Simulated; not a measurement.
# FH₆NSi₂Zn: single points with varied inputs

Aim: run FH₆NSi₂Zn under a spread of inputs, and see what each costs and gives.

The runs use an electronic-structure code, Gaussian basis; the settings change from run to run.

### Step 1. The geometry

The structure was relaxed beforehand with PBE0-D4 in a triple-zeta def2 set.

SMILES `[F][Zn][N]([SiH3])[SiH3]`, 11 atoms, charge 0, spin multiplicity 1.

Atoms are counted from 1 here; the program's logs count them from 0.

Bond lengths: F1–Zn2 1.740 Å, Zn2–N3 1.813 Å, N3–Si4 1.727 Å, N3–Si5 1.727 Å, Si4–H6 1.489 Å, Si4–H7 1.489 Å, Si4–H8 1.490 Å, Si5–H9 1.490 Å, Si5–H10 1.489 Å, Si5–H11 1.489 Å. Angles: F1–Zn2–N3 180.0°, Zn2–N3–Si4 118.3°, Zn2–N3–Si5 118.3°, Si4–N3–Si5 123.4°, N3–Si4–H6 111.7°, N3–Si4–H7 111.7°, N3–Si4–H8 108.3°, H6–Si4–H7 107.7°, H6–Si4–H8 108.6°, H7–Si4–H8 108.6°, N3–Si5–H9 108.3°, N3–Si5–H10 111.7°, N3–Si5–H11 111.7°, H9–Si5–H10 108.6°, H9–Si5–H11 108.6°, H10–Si5–H11 107.7°.

As a file:

```xyz
11
FH6NSi2Zn
F    -1.8260    2.9748    1.4564
Zn   -0.9846    1.6056    0.7880
N    -0.1075    0.1795    0.0921
Si   -0.3630   -1.3693    0.8125
Si    0.9390    0.4411   -1.2567
H    -0.9335   -2.3417   -0.1601
H     0.9039   -1.9464    1.3410
H    -1.3209   -1.2081    1.9430
H     0.9078    1.8913   -1.5999
H     0.5067   -0.3396   -2.4487
H     2.3435    0.0556   -0.9468
```

### Step 2. B2PLYP/6-31G*

Options: charge -1, multiplicity 2, atoms shaken by 0.03 Å, a grid of angular degree 11.

Contents of in.yaml:

```yaml
crystal:
  periodic: [false, false, false]
  atoms:
    - {symbol: F, position_ang: [-1.773944, 2.961452, 1.484041]}
    - {symbol: Zn, position_ang: [-0.989336, 1.619251, 0.788503]}
    - {symbol: N, position_ang: [-0.102613, 0.178007, 0.107139]}
    - {symbol: Si, position_ang: [-0.290797, -1.385223, 0.809401]}
    - {symbol: Si, position_ang: [0.940407, 0.448206, -1.244137]}
    - {symbol: H, position_ang: [-0.950086, -2.306309, -0.190172]}
    - {symbol: H, position_ang: [0.881292, -1.962905, 1.354286]}
    - {symbol: H, position_ang: [-1.403449, -1.249471, 1.925840]}
    - {symbol: H, position_ang: [0.887788, 1.871729, -1.645576]}
    - {symbol: H, position_ang: [0.471559, -0.343098, -2.430114]}
    - {symbol: H, position_ang: [2.354024, 0.094676, -0.960503]}
basis:
  gaussian: {orbitals: "6-31G*", final_grid: {core_spheres: 5, valence_spheres: 4, degree: 11}}
total_charge: -1
magnetization: {spin_polarized: true, initial_magnetization: 1}
hamiltonian: {xc: {name: B2PLYP}}
```

Launch:

```bash
$ dft run in.yaml --threads 4 --pin off --events-out ev --progress --plain --max-ram 11315MiB
```

Standard output:

```text
Functional definition: B2PLYP
  name "B2PLYP"
  cite "Grimme, J. Chem. Phys. 124, 034108 (2006) doi:10.1063/1.2148954"
  cite "Becke, Phys. Rev. A 38, 3098 (1988) doi:10.1103/PhysRevA.38.3098"
  cite "Lee, Yang & Parr, Phys. Rev. B 37, 785 (1988) doi:10.1103/PhysRevB.37.785"
  parameter a = 0.53
  parameter c = 0.27
  exchange = (1 - a)*b88_x + a*exact_x
  correlation = (1 - c)*lyp_c + c*(mp2_os + mp2_ss)
1112 factors; integrals over basis functions are off by at most 9.3e-4 eV
mean field evaluation 1: about -68440.6675 eV, gradient 2.8e1 eV
mean field evaluation 2: about -68440.6794 eV, gradient 2.8e1 eV
mean field evaluation 4: about -68443.5633 eV, gradient 2.8e0 eV
mean field evaluation 8: about -68443.6237 eV, gradient 3.4e-1 eV
mean field evaluation 16: about -68443.6278 eV, gradient 3.8e-3 eV
mean field evaluation 32: about -68443.6278 eV, gradient 5.3e-6 eV
mean field -68443.62784034 eV, -2515.2569303754 hartree, gradient 5.3e-6 eV, S^2 0.752569; 4 other end points of the search recorded, 0 dependent functions left out
17 core orbitals not correlated, not the lowest: weight in the atoms' cores, before any rotation towards them, 1.000 or more for the frozen orbitals, at most 0.000 for the correlated occupied ones
reference -68443.62800122 eV, -2515.2569362877 hartree; 24, 23 occupied and 75, 76 virtual orbitals, 1112 factors
second order -28.33202123 eV of doubles, -0.00000000 eV of singles
Total energy: -68451.27764696 eV, -2515.5380555832 hartree
```

Wall time 2.7 s (4 threads of Intel Xeon 6975P-C, shared host).

⟨S²⟩ 0.753.

### Step 3. wB97M-V/pcseg-2

Set apart from the defaults: charge -1, multiplicity 2, coordinates scaled by 1.05.

Contents of in.yaml:

```yaml
crystal:
  periodic: [false, false, false]
  atoms:
    - {symbol: F, position_ang: [-1.917285, 3.123500, 1.529248]}
    - {symbol: Zn, position_ang: [-1.033847, 1.685922, 0.827360]}
    - {symbol: N, position_ang: [-0.112897, 0.188528, 0.096721]}
    - {symbol: Si, position_ang: [-0.381138, -1.437726, 0.853161]}
    - {symbol: Si, position_ang: [0.985961, 0.463207, -1.319582]}
    - {symbol: H, position_ang: [-0.980191, -2.458790, -0.168148]}
    - {symbol: H, position_ang: [0.949057, -2.043695, 1.408013]}
    - {symbol: H, position_ang: [-1.386989, -1.268524, 2.040122]}
    - {symbol: H, position_ang: [0.953222, 1.985826, -1.679856]}
    - {symbol: H, position_ang: [0.532026, -0.356583, -2.571141]}
    - {symbol: H, position_ang: [2.460646, 0.058380, -0.994164]}
basis:
  gaussian: {orbitals: pcseg-2}
total_charge: -1
magnetization: {spin_polarized: true, initial_magnetization: 1}
hamiltonian: {xc: {name: wB97M-V}}
output: {forces: true}
```

Same command.

Standard output:

```text
Functional definition: wB97M-V
  name "wB97M-V"
  cite "Mardirossian & Head-Gordon, J. Chem. Phys. 144, 214110 (2016) doi:10.1063/1.4952647"
  cite "Becke, J. Chem. Phys. 107, 8554 (1997) doi:10.1063/1.475007"
  cite "Vydrov & Van Voorhis, J. Chem. Phys. 133, 244103 (2010) doi:10.1063/1.3521275"
  # Of w^i u^j: cxij and so on, Table III.
  parameter omega = 0.3/bohr
  parameter cx = 0.15
  parameter cx01 = 1.007
  parameter cx10 = 0.259
  parameter css00 = 0.443
  parameter css04 = -1.437
  parameter css10 = -4.535
  parameter css20 = -3.390
  parameter css43 = 4.278
  parameter cos00 = 1.000
  parameter cos10 = 1.358
  parameter cos20 = 2.924
  parameter cos21 = -8.812
  parameter cos60 = -1.390
  parameter cos61 = 9.142
  parameter b = 6.0
  parameter c = 0.01
  gx(w, u) = 1 - cx + cx01*u + cx10*w
  gss(w, u) = css00 + css04*u^4 + css10*w + css20*w^2 + css43*w^4*u^3
  gos(w, u) = cos00 + cos10*w + (cos20 + cos21*u)*w^2 + (cos60 + cos61*u)*w^6
  exchange = spin_sum(e_x_unif_sr(omega)*gx(b97_w, b97_u_x)) + cx*exact_x_sr(omega) + exact_x_lr(omega)
  correlation = spin_sum(e_c_pw_mod_same_spin*gss(b97_w, b97_u_same))
      + integral(e_c_pw_mod_opposite_spin*gos(b97_w_opposite, b97_u_opposite)) + vv10(b, c)
1621 factors; their error is unknown
323 factors; integrals over basis functions are off by at most 1.3e-5 eV
mean field evaluation 1: about -68475.4717 eV, gradient 3.3e1 eV
mean field evaluation 2: about -68473.2754 eV, gradient 4.7e1 eV
mean field evaluation 4: about -68479.1028 eV, gradient 1.8e0 eV
mean field evaluation 8: about -68479.1302 eV, gradient 2.0e-1 eV
mean field evaluation 16: about -68479.2774 eV, gradient 1.6e-3 eV
mean field -68479.27740074 eV, -2516.5670275560 hartree, gradient 3.2e-5 eV, S^2 0.752807; 0 other end points of the search recorded, 0 dependent functions left out
the calculation of the forces begins
reference -68479.27747061 eV, -2516.5670301235 hartree; 41, 40 occupied and 227, 228 virtual orbitals, 1621 factors
Total energy: -68479.27747061 eV, -2516.5670301235 hartree
Atom 0 at    -1.917285     3.123500     1.529248 Å, force    -0.244404     0.398243     0.194629 eV/Å
Atom 1 at    -1.033847     1.685922     0.827360 Å, force    -0.216023     0.350055     0.170366 eV/Å
Atom 2 at    -0.112897     0.188528     0.096721 Å, force     1.272969    -2.070702    -1.010679 eV/Å
Atom 3 at    -0.381138    -1.437726     0.853161 Å, force     0.400126     1.358525    -0.845942 eV/Å
Atom 4 at     0.985961     0.463207    -1.319582 Å, force    -0.931079    -0.492434     1.269638 eV/Å
Atom 5 at    -0.980191    -2.458790    -0.168148 Å, force     0.422219     0.570777     0.888006 eV/Å
Atom 6 at     0.949057    -2.043695     1.408013 Å, force    -1.060220     0.251584    -0.323654 eV/Å
Atom 7 at    -1.386989    -1.268524     2.040122 Å, force     0.781993    -0.198177    -0.906031 eV/Å
Atom 8 at     0.953222     1.985826    -1.679856 Å, force     0.069184    -1.189593     0.227420 eV/Å
Atom 9 at     0.532026    -0.356583    -2.571141 Å, force     0.493709     0.670542     0.774122 eV/Å
Atom 10 at     2.460646     0.058380    -0.994164 Å, force    -0.988473     0.351179    -0.437875 eV/Å
Dipole moment:     0.234843    -0.382059    -0.186515 e Å
```

Run time: 15 s. Hardware: 4 threads of Intel Xeon 6975P-C, shared host; peak memory 1.6 GiB.

Largest force 2.632 eV/Å, ⟨S²⟩ 0.753.

### Step 4. RPBE/cc-pVTZ-DK

This run has unrestricted orbitals.

Contents of in.yaml:

```yaml
crystal:
  periodic: [false, false, false]
  atoms:
    - {symbol: F, position_ang: [-1.825986, 2.974762, 1.456426]}
    - {symbol: Zn, position_ang: [-0.984616, 1.605640, 0.787962]}
    - {symbol: N, position_ang: [-0.107521, 0.179550, 0.092115]}
    - {symbol: Si, position_ang: [-0.362988, -1.369262, 0.812534]}
    - {symbol: Si, position_ang: [0.939010, 0.441149, -1.256745]}
    - {symbol: H, position_ang: [-0.933515, -2.341705, -0.160141]}
    - {symbol: H, position_ang: [0.903864, -1.946376, 1.340965]}
    - {symbol: H, position_ang: [-1.320942, -1.208118, 1.942974]}
    - {symbol: H, position_ang: [0.907830, 1.891263, -1.599863]}
    - {symbol: H, position_ang: [0.506691, -0.339603, -2.448705]}
    - {symbol: H, position_ang: [2.343472, 0.055600, -0.946823]}
basis:
  gaussian: {orbitals: cc-pVTZ-DK}
magnetization: {spin_polarized: true, initial_magnetization: 0}
hamiltonian: {xc: {name: RPBE}}
output: {forces: true}
```

The command is unchanged.

Standard output, cut to the lines that bear on the results:

```text
Functional definition: RPBE
  name "RPBE"
  cite "Hammer, Hansen & Nørskov, Phys. Rev. B 59, 7413 (1999) doi:10.1103/PhysRevB.59.7413"
  cite "Perdew, Burke & Ernzerhof, Phys. Rev. Lett. 77, 3865 (1996) doi:10.1103/PhysRevLett.77.3865"
[...]
1742 factors; their error is unknown
[...]
mean field -68967.43804543 eV, -2534.5066003609 hartree, gradient 3.1e-5 eV, S^2 0.000000; 0 other end points of the search recorded, 0 dependent functions left out
[...]
reference -68967.43810414 eV, -2534.5066025186 hartree; 40, 40 occupied and 240, 240 virtual orbitals, 1742 factors
Total energy: -68967.43810414 eV, -2534.5066025186 hartree
Relativity: scalar
Atom 0 at    -1.825986     2.974762     1.456426 Å, force    -0.100491     0.162912     0.079318 eV/Å
Atom 1 at    -0.984616     1.605640     0.787962 Å, force     0.002456    -0.002840    -0.000993 eV/Å
Atom 2 at    -0.107521     0.179550     0.092115 Å, force    -0.265449     0.431242     0.210328 eV/Å
Atom 3 at    -0.362988    -1.369262     0.812534 Å, force    -0.131883    -0.476661     0.287710 eV/Å
Atom 4 at     0.939010     0.441149    -1.256745 Å, force     0.326699     0.161084    -0.441205 eV/Å
Atom 5 at    -0.933515    -2.341705    -0.160141 Å, force    -0.096306    -0.179444    -0.160172 eV/Å
Atom 6 at     0.903864    -1.946376     1.340965 Å, force     0.214203    -0.112782     0.092786 eV/Å
Atom 7 at    -1.320942    -1.208118     1.942974 Å, force    -0.148488    -0.005418     0.182431 eV/Å
Atom 8 at     0.907830     1.891263    -1.599863 Å, force     0.014870     0.221770    -0.077247 eV/Å
Atom 9 at     0.506691    -0.339603    -2.448705 Å, force    -0.062827    -0.133020    -0.213291 eV/Å
Atom 10 at     2.343472     0.055600    -0.946823 Å, force     0.247216    -0.066844     0.040334 eV/Å
Dipole moment:     0.122680    -0.199969    -0.097763 e Å
```

It took 3.8 s on 4 threads of Intel Xeon 6975P-C, shared host; peak memory 0.58 GiB.

Largest force 0.572 eV/Å, dipole 1.22 D, ⟨S²⟩ 0.000.

(Part 1 of 2 ends here.)
